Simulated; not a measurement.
# LiEuYO2 (Cm): single point with PBE

Aim: the single point of LiEuYO2 with PBE.

Everything below comes from runs of the program. Logs are shortened: lines on timing, memory, paths and dates and some standing lists are left out, and cuts for length are marked.

## (1) The crystal as given

It takes space group Cm (No. 8, monoclinic). The conventional cell has a = 6.105 Å, b = 3.381 Å, c = 8.723 Å, α = 90.00°, β = 94.17°, γ = 90.00°. Eu (site symmetry m) has 3 O at 2.63 to 2.78 Å as nearest neighbours. Around Y (site symmetry m) lie 6 O at 2.31 to 2.39 Å. O (site symmetry m) has 2 Li at 2.24 Å and 3 Y at 2.31 Å as nearest neighbours. O (site symmetry m) is surrounded by 3 Y at 2.32 to 2.39 Å and 2 Eu at 2.63 Å. Li (site symmetry m) has 2 O at 2.24 Å as nearest neighbours.

The cell comes from a database or a generator and needn't be the stable form of this composition.

## (2) Single point, PBE, collinear spin, ferromagnetic start

File input.yaml:

```yaml
crystal:
  lattice:
    - [3.0526041525, -1.6903766328, 0.0]
    - [3.0526041525, 1.6903766328, 0.0]
    - [-0.633720691, 0.0, 8.6995919975]
  atoms:
    - { symbol: Eu, position: [0.082239, 0.082239, 0.131508], spin: 8.5 }
    - { symbol: "Y", position: [0.434692, 0.434692, 0.479061] }
    - { symbol: O, position: [0.122234, 0.122234, 0.612554] }
    - { symbol: O, position: [0.755262, 0.755262, 0.337881] }
    - { symbol: Li, position: [0.720156, 0.720156, 0.772329] }
hamiltonian:
  xc: pbe
  pseudopotentials: { kind: paw }
magnetization:
  spin_polarized: true
kpoints:
  mp_grid: { grid: [9, 9, 3] }
scf:
  occupations: { method: fermi_dirac, width: 0.05 }
output:
  forces: true
  stress: true
  eigenvalues: true
```

Potentials or basis: built-in PAW.

Run with:

```console
> dft run input.yaml --threads 2 --pin off --max-ram 5120MiB --backend cpu --events-out ev --progress --plain --runs-dir out
```

Standard output:

```text
Warning: where an SCF of this run starts from atoms to list the orders of its open shells, Eu (site 0, from 0) starts with 6.32 μB on its 4f shell and 0.68 μB on its 5d shell, in the place of the 8.50 μB that the deck gives it: its open shells can hold no more by Hund's first rule. To start from spheres of the given moment, type scf.initial_density.shell_occupations: []
Warning: RAYON_NUM_THREADS=2 ignored (pool sized by the plan → 2); use --threads N
Engine: dft, aarch64-unknown-linux-gnu
Pseudopotentials: kind: paw
Pseudopotential: Eu, paw, valence charge 17, recommended cutoff 420 eV (normal), Eu.paw
Pseudopotential: Y, paw, valence charge 11, recommended cutoff 420 eV (normal), Y.paw
Pseudopotential: O, paw, valence charge 6, recommended cutoff 420 eV (normal), O.paw
Pseudopotential: Li, paw, valence charge 3, recommended cutoff 420 eV (normal), Li.paw
Functional definition: PBE
  parameter kappa = 0.804
  parameter beta = 0.06672455060314922
  exchange = pbe_x(kappa = kappa, mu = beta*pi^2/3)
  correlation = pbe_c(beta = beta)
Crystal: 5 atoms, lattice volume = 89.781 Å³
Basis set: ecut = 420 eV, 1745 PW (Γ), exchange–correlation on 48×48×120 points (8 copies of the dense FFT grid, shifted against one another)
Bands: 31, of which v1, the nominal top of the filled ones, is band 22 counted from 1 (21 counted from 0)
Symmetry: 2 space group operations
Space group: Cm (ITA 8), of the structure as read, at distance tolerance 4.5e-5 Å
Magnetic group: BNS 8.32 (UNI 39), of the structure as read, at distance tolerance 4.5e-5 Å
k-points: 70 of 243 (time reversal used)
Non-local potential: Eu, projectors of the file, l = 0: 3, l = 1: 2, l = 2: 2, l = 3: 3
Non-local potential: Y, projectors of the file, l = 0: 3, l = 1: 2, l = 2: 2, l = 3: 1
Non-local potential: O, projectors of the file, l = 0: 2, l = 1: 2, l = 2: 1
Non-local potential: Li, projectors of the file, l = 0: 3, l = 1: 2, l = 2: 1
PAW form: soft (Blöchl's): semilocal exchange-correlation on the pseudo side does not see the compensation charge
PAW one-centre angular grid: Eu, 590 points (default); XC on 64 Gauss nodes
PAW one-centre angular grid: Y, 590 points (default); XC on 64 Gauss nodes
PAW one-centre angular grid: O, 110 points (default); XC on 64 Gauss nodes
PAW one-centre angular grid: Li, 110 points (default); XC on 64 Gauss nodes
Initial density: superposition of atomic densities (chi_scale 0.1, normalization cell, long waves kept (reshape's long-wave potential 0.49 eV rms))
Starting moments: Σ|m| = 8.5 μB on 1 of 5 sites
Initial wavefunctions: pseudopotential atomic-orbital guess
Functional: x = pbe(κ = 0.804, μ = 0.2195149727645171), c = pbe(β = 0.06672455060314922)
[... 16 lines left out ...]
SCF iter  14: F=—  HF=-13960.688636 eV  |F-HF|=—  |Δ(HF+E_count)|=   7.60e-6  Δρ=2.16e-5 (↑2.16e-5 ↓1.47e-5)  dr2=4.61e-7  dr2_m=1.75e-7  M=7.700 μB ∫|m|=7.736 μB  β_m=0.96  ethr=4.60e-9  ⟨swp⟩=2.7  Hψ=7322  notcnv=0  defer=210
SCF iter  15: F=—  HF=-13960.688638 eV  |F-HF|=—  |Δ(HF+E_count)|=   1.87e-6  Δρ=1.42e-5 (↑1.42e-5 ↓1.19e-5)  dr2=3.19e-7  dr2_m=6.41e-8  M=7.703 μB ∫|m|=7.739 μB  β_m=0.98  ethr=1.07e-9  ⟨swp⟩=2.3  Hψ=6607  notcnv=0  defer=210
SCF iter  16: F=—  HF=-13960.688639 eV  |F-HF|=—  |Δ(HF+E_count)|=   9.97e-7  Δρ=5.41e-6 (↑5.41e-6 ↓4.04e-6)  dr2=5.89e-8  dr2_m=8.97e-9  M=7.706 μB ∫|m|=7.742 μB  β_m=0.91  ethr=7.43e-10  ⟨swp⟩=2.6  Hψ=6972  notcnv=0  defer=210
SCF iter  17: F=-13960.688639 eV  HF=-13960.688639 eV  |F-HF|=6.06e-9  |Δ(HF+E_count)|=   1.19e-7  Δρ=2.87e-6 (↑2.87e-6 ↓1.89e-6)  dr2=1.64e-8  dr2_m=2.65e-9  M=7.707 μB ∫|m|=7.743 μB  ethr=1.37e-10  ⟨swp⟩=7.5  Hψ=20592  notcnv=0
SCF 1 converged in 17 iterations: F = -13960.688639 eV  dr2 = 1.64e-8
SCF converged after 17 iterations
Magnetization: 7.7069 μB (25.3534 up, 17.6466 down)
Absolute magnetization: 7.7426 μB (∫|ρ↑−ρ↓|, with the PAW one-centre terms)
Spin contamination: 0.0329 ħ² per cell (⟨S²⟩ above its minimum at these occupations)
Per-site moments (μB) at R_I (Å): [(6.785035152566912, 1.0864777565905512), (0.01858858288278354, 0.9512246866795195), (0.009338220131816866, 0.9256929454571116), (-0.01341308707679687, 0.9565983126646757), (0.007092270590958482, 0.9256929454571116)]
Free energy (F): -13960.688639 eV
Harris-Foulkes:  -13960.688639 eV  (|F-HF|=6.06e-9)
Internal energy: -13960.662034 eV  (E = F + TS)
E sigma→0 (E₀):  -13960.675337 eV
Entropy (-TS):   -0.026605 eV (-5.321 meV/atom)
Fermi energy:    10.169900 eV
--- Per-component energies (eV) ---
  E_band       = -225.269762
  E_kinetic    = 1035.341383
  E_local      = -4451.758992  (includes V_loc(G=0)·N_el)
  E_nonlocal   = 579.352731
  E_hartree    = 1788.239100
  E_xc         = -513.650218
  E_vxc        = -610.383511  (∫ρ·V_xc dr)
  E_paw        = -9546.716622  (= ΣΔE_a)
  E_vpaw       = -354.302335  (= ΣTr[D̂ρ^β])
  E_aug_tail   = 0.004855  (compensation charges beyond the density's cutoff)
  E_ewald      = -2851.474272
  E_smearing   = -0.026605  (= −TS)
  E_closure    = 0.000000  (closes the sum)
  Σ components = -13960.688639   (vs F -13960.688639, Δ=0.00e0)
--- Forces (eV/Å), atoms counted from 1 ---
  atom   1  Eu    -0.03689427     0.00000000     0.05347990
  atom   2  Y     -0.00941217     0.00000000    -0.01119831
  atom   3  O      0.02507730     0.00000000    -0.09135573
  atom   4  O      0.00537524     0.00000000     0.05563983
  atom   5  Li     0.01585396    -0.00000000    -0.00654301
  max |Σ_I F_I| component: 2.27e-5 eV/Å
--- Stress (GPa, compression-positive) ---
       -0.515206       0.000000       0.454845
        0.000000      -0.679054      -0.000000
        0.454845      -0.000000      -0.410000
  P = ⅓ Tr σ = -0.5348 GPa (-5.348 kbar)
--- Band table (eV; the first three rows and the last of 140) ---
  k-point 0 ↑: bands = ["-37.0202", "-33.1494", "-31.5068", "-13.7675", "-12.9053", "-12.8653", "-10.6677", "-9.8482", "-9.7837", "-9.1034", "-8.1762", "3.6145", "4.3836", "4.4674", "5.3186", "5.9385", "5.9659", "7.3592", "9.1960", "9.5306", "9.5649", "9.5801", "9.6640", "9.6782", "9.6978", "9.7198", "11.6058", "11.6843", "12.2427", "12.5020", "12.8370"]
  k-point 1 ↑: bands = ["-37.0202", "-33.1494", "-31.5068", "-13.7674", "-12.9053", "-12.8653", "-10.6696", "-9.8482", "-9.7837", "-9.0985", "-8.1795", "3.6626", "4.3826", "4.4671", "5.1589", "5.9391", "5.9662", "7.6227", "9.1893", "9.4875", "9.5559", "9.5798", "9.6056", "9.6782", "9.6983", "9.7200", "11.2845", "11.6499", "12.2441", "12.5231", "13.0404"]
  k-point 2 ↑: bands = ["-37.0198", "-33.1384", "-31.4936", "-13.7151", "-13.0641", "-12.9181", "-10.6031", "-9.9614", "-9.8624", "-8.9625", "-8.2622", "3.7709", "4.3221", "4.4686", "5.4624", "5.6534", "5.8894", "7.6522", "9.1896", "9.5371", "9.5456", "9.5731", "9.5948", "9.6157", "9.7063", "9.9508", "11.5384", "11.9240", "12.2454", "12.3682", "12.8861"]
  k-point 69 ↓: bands = ["-37.0086", "-33.0445", "-28.2382", "-14.0469", "-13.2060", "-13.1239", "-9.5068", "-8.4005", "-8.0541", "-7.6571", "-7.4580", "3.7540", "4.6095", "4.8046", "5.2675", "5.4591", "5.6953", "10.1873", "11.0028", "11.4984", "12.3776", "13.1407", "13.7237", "14.0129", "14.0873", "14.1334", "14.3556", "14.4311", "14.4581", "14.5492", "14.7154"]
```

Wall time 30 s (2 threads of Arm Neoverse V2, shared host); peak memory 0.56 GiB.

Results:

- Free energy: -13960.6886 eV
- Pressure: -0.5 GPa
- Largest force: 0.095 eV/Å
- Band gap on the k mesh: none (metal or under the smearing width)
- Net moment: 7.71 μB per cell
- Absolute moment: 7.74 μB per cell
- Site moments: Eu +6.79; Y +0.02; O +0.01, -0.01; Li +0.01 μB

Forces in eV/Å, atoms in the order of the input:
```
Eu  -0.037  0.000  0.053
Y   -0.009  0.000 -0.011
O    0.025  0.000 -0.091
O    0.005  0.000  0.056
Li   0.016  0.000 -0.007
```

Levels at points of the mesh, in eV from the Fermi level:
Spin up:
```csv
k point,band 23,band 24,band 25,band 26,band 27,band 28
"(0.00, 0.00, 0.00)",-0.51,-0.49,-0.47,-0.45,1.44,1.51
```
Spin down:
```csv
k point,band 15,band 16,band 17,band 18,band 19,band 20,band 21,band 22
"(0.00, 0.00, 0.00)",-4.70,-4.21,-4.18,-1.92,0.56,1.75,1.88,2.43
```

Caveat: spin-orbit coupling is left out, which moves the levels of the heavy elements; a cell with one magnetic atom can't hold antiferromagnetic order, which such compounds often take; without U or exact exchange the f levels are misplaced, which can close gaps and shift moments and volumes. With open d or f shells a metallic result of PBE can be an artefact of self-interaction; +U or a hybrid may open a gap.
